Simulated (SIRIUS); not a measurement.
The system is Si.

```
Si
1.0
     2.62054    0.00000    0.00000
    -1.31027    2.26946    0.00000
     0.00000    0.00000    2.46635
Si
1
Cartesian
  0.0000 0.0000 0.0000
```

This isn't the form of Si at room conditions, which is diamond.

| Property | Result |
| --- | --- |
| Program | SIRIUS 7.12.0 |
| Task | relaxation of cell and atoms |
| Functional | PBEsol |
| Dispersion | D3 |
| Potentials or basis | PseudoDojo 0.4.1 PBE standard (scalar relativistic) |
| Cutoff | 490 eV |
| Density cutoff | 1959 eV |
| k mesh | 12 × 12 × 11 |
| Occupations | fermi-dirac, width 0.05 eV |
| Spin | no spin polarisation |

At the start: pressure -0.2 GPa; volume 14.67 Å³/atom.

How do energy, volume and symmetry change on relaxing?

Over 4 steps the energy falls by 2.4 meV/atom and the volume is 14.63 Å³/atom (-0.3 %); space group P6/mmm (No. 191, to 0.05 Å).

Step by step:
| step | energy change (eV) | largest force (eV/Å) | pressure (GPa) | volume (Å³) |
| --- | --- | --- | --- | --- |
| 1 | 0.0000 | 0.0000 | -0.21 | 14.67 |
| 2 | -0.0017 | 0.0000 | -0.19 | 14.66 |
| 3 | -0.0024 | 0.0000 | -0.07 | 14.63 |
| 4 | -0.0024 | 0.0000 | -0.05 | 14.63 |

Final structure:
```
Si
1.0
     2.60577    0.00000    0.00000
    -1.30288    2.25666    0.00000
     0.00000    0.00000    2.48777
Si
1
Cartesian
  0.0000 0.0000 0.0000
```

Caveat: the potentials were made for another functional, which shifts forces and pressure; pairwise dispersion overbinds metals, which lowers pressure and volume.

Cost: the PBEsol+D3 cell relaxation behind this took 16 s (wall time) on one thread of Intel Xeon 6975P-C (Granite Rapids). The host was shared with other jobs.
